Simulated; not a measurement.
## Molecular dynamics of Ba$_{2}$Sr$_{2}$Pd$_{2}$F$_{11}$, charge +1

Input:

```yaml
accuracy: low
crystal:
  lattice:
    - [6.187208, 0.0, 0.0]
    - [0.0, 3.107678, 8.752993]
    - [0.0, -3.107678, 8.752993]
  atoms:
    - { symbol: Ba, position: [0.69092316, 0.59441027, 0.74471014] }
    - { symbol: Ba, position: [0.16822712, 0.0950997, 0.26297515] }
    - { symbol: Sr, position: [0.73113196, 0.28050958, 0.45655251] }
    - { symbol: Sr, position: [0.13797467, 0.78078666, 0.97824706] }
    - { symbol: Pd, position: [0.6473413, 0.96754548, 1.06415285] }
    - { symbol: Pd, position: [0.14006293, 0.46017787, 0.56112415] }
    - { symbol: F, position: [0.97536468, 0.41403217, 0.1732531] }
    - { symbol: F, position: [0.48843216, 0.08466159, 0.44092204] }
    - { symbol: F, position: [0.99747084, -0.06159242, 0.62653527] }
    - { symbol: F, position: [0.78417793, 0.87773625, 0.33438918] }
    - { symbol: F, position: [0.44956853, 0.21061489, 0.98959822] }
    - { symbol: F, position: [0.36538551, 0.69887135, 0.51446043] }
    - { symbol: F, position: [0.98254565, 0.39424578, 0.7911901] }
    - { symbol: F, position: [0.46480721, -0.00512743, 0.85965881] }
    - { symbol: F, position: [0.83712829, 0.72448175, 0.1801047] }
    - { symbol: F, position: [1.01753202, 0.16141616, 0.71782388] }
    - { symbol: F, position: [0.346333, 0.51683606, 0.34823244] }
total_charge: 1
basis:
  ecutwfc: 420.0
kpoints:
  mp_grid: { grid: [2, 2, 2] }
hamiltonian:
  xc: pbe
  dispersion: d3bj
scf:
  occupations: { method: fermi_dirac, width: 0.05 }
  lower_state_search: "off"
md:
  timestep: 2
  n_steps: 400
  ensemble: nve
  temperature: 910.0
  initial_velocities: maxwell_boltzmann
  seed: 452267
```

Run as:

```bash
$ dft run input.yaml --threads 2 --pin off --max-ram 5120MiB --backend cpu --events-out ev --progress --plain --runs-dir out
```

It goes on from the last frame of an earlier run, with new velocities.

Output, in part (step lines):

```
md step     0: t =     0.00 fs  T =   910.0 K  F+E_penalty+E_count = -41850.75673480 eV  E_kin = 1.882026 eV  conserved = -41848.87470922 eV  (12 SCF iters)
[... lines left out ...]
```

The steps, from the saved trajectory:

| time (fs) | T (K) | potential energy less start (eV) | conserved less start (meV/atom) |
| --- | --- | --- | --- |
| 0 | 910 | 0.000 | 0.00 |
| 26 | 911 | -0.001 | 0.02 |
| 52 | 959 | -0.103 | -0.08 |
| 78 | 703 | 0.428 | 0.02 |
| 104 | 864 | 0.094 | 0.00 |
| 130 | 889 | 0.044 | -0.03 |
| 156 | 764 | 0.301 | -0.01 |
| 182 | 1003 | -0.195 | -0.10 |
| 208 | 1027 | -0.246 | -0.20 |
| 234 | 913 | -0.009 | -0.11 |
| 260 | 698 | 0.437 | -0.03 |
| 286 | 901 | 0.018 | -0.10 |
| 312 | 856 | 0.110 | -0.06 |
| 338 | 584 | 0.675 | 0.02 |
| 364 | 899 | 0.021 | -0.09 |
| 390 | 880 | 0.062 | -0.05 |
| 416 | 978 | -0.142 | -0.10 |
| 442 | 1137 | -0.472 | -0.15 |
| 468 | 747 | 0.335 | -0.08 |
| 494 | 856 | 0.111 | -0.12 |
| 520 | 888 | 0.046 | 0.01 |
| 546 | 1002 | -0.191 | -0.07 |
| 572 | 723 | 0.386 | 0.00 |
| 598 | 799 | 0.230 | -0.02 |
| 624 | 901 | 0.018 | -0.02 |
| 650 | 988 | -0.162 | -0.02 |
| 676 | 652 | 0.535 | 0.03 |
| 702 | 766 | 0.298 | -0.05 |
| 728 | 868 | 0.086 | -0.07 |
| 754 | 831 | 0.164 | 0.01 |
| 780 | 748 | 0.334 | -0.04 |

All steps were run. The conserved energy stayed within 0.26 meV per atom of its start (net change -0.06 meV per atom), so the integration is sound. A run of 0.8 ps of so small a system gives no equilibrium averages. Limits of this set-up: coarse k mesh, no spin, though dangling bonds at a vacancy may carry it, a small cell, in which the defect meets its images, a typed lattice constant that wasn't relaxed here, low accuracy level, charged cell in a uniform background, uncorrected.

Mean squared displacements from the first frame to the last, about the centre of mass: Ba 0.12 Å², Sr 0.32 Å², Pd 0.15 Å², F 0.47 Å².

Last frame:

```xyz
17
Lattice="6.1872 0.0000 0.0000 0.0000 3.1077 8.7530 0.0000 -3.1077 8.7530" Properties=species:S:1:pos:R:3
Ba 4.191 -0.297 11.367
Ba 0.920 -0.352 3.341
Sr 4.093 -0.712 6.576
Sr 1.163 -0.087 15.204
Pd 4.184 -0.625 17.892
Pd 1.154 -0.534 9.054
F 5.794 1.192 4.903
F 2.425 -2.094 4.595
F 5.587 -1.856 5.054
F 5.467 1.391 10.083
F 3.075 -2.939 10.836
F 2.178 0.704 10.201
F 6.440 -0.910 10.926
F 3.066 -2.543 8.093
F 4.832 1.648 7.560
F 6.176 -1.663 7.918
F 2.080 -0.097 7.434
```

Time of the run: 24 min on 2 threads of Intel(R) Xeon(R) Platinum 8488C (Sapphire Rapids), with other jobs on the host, peak memory 1 GiB.
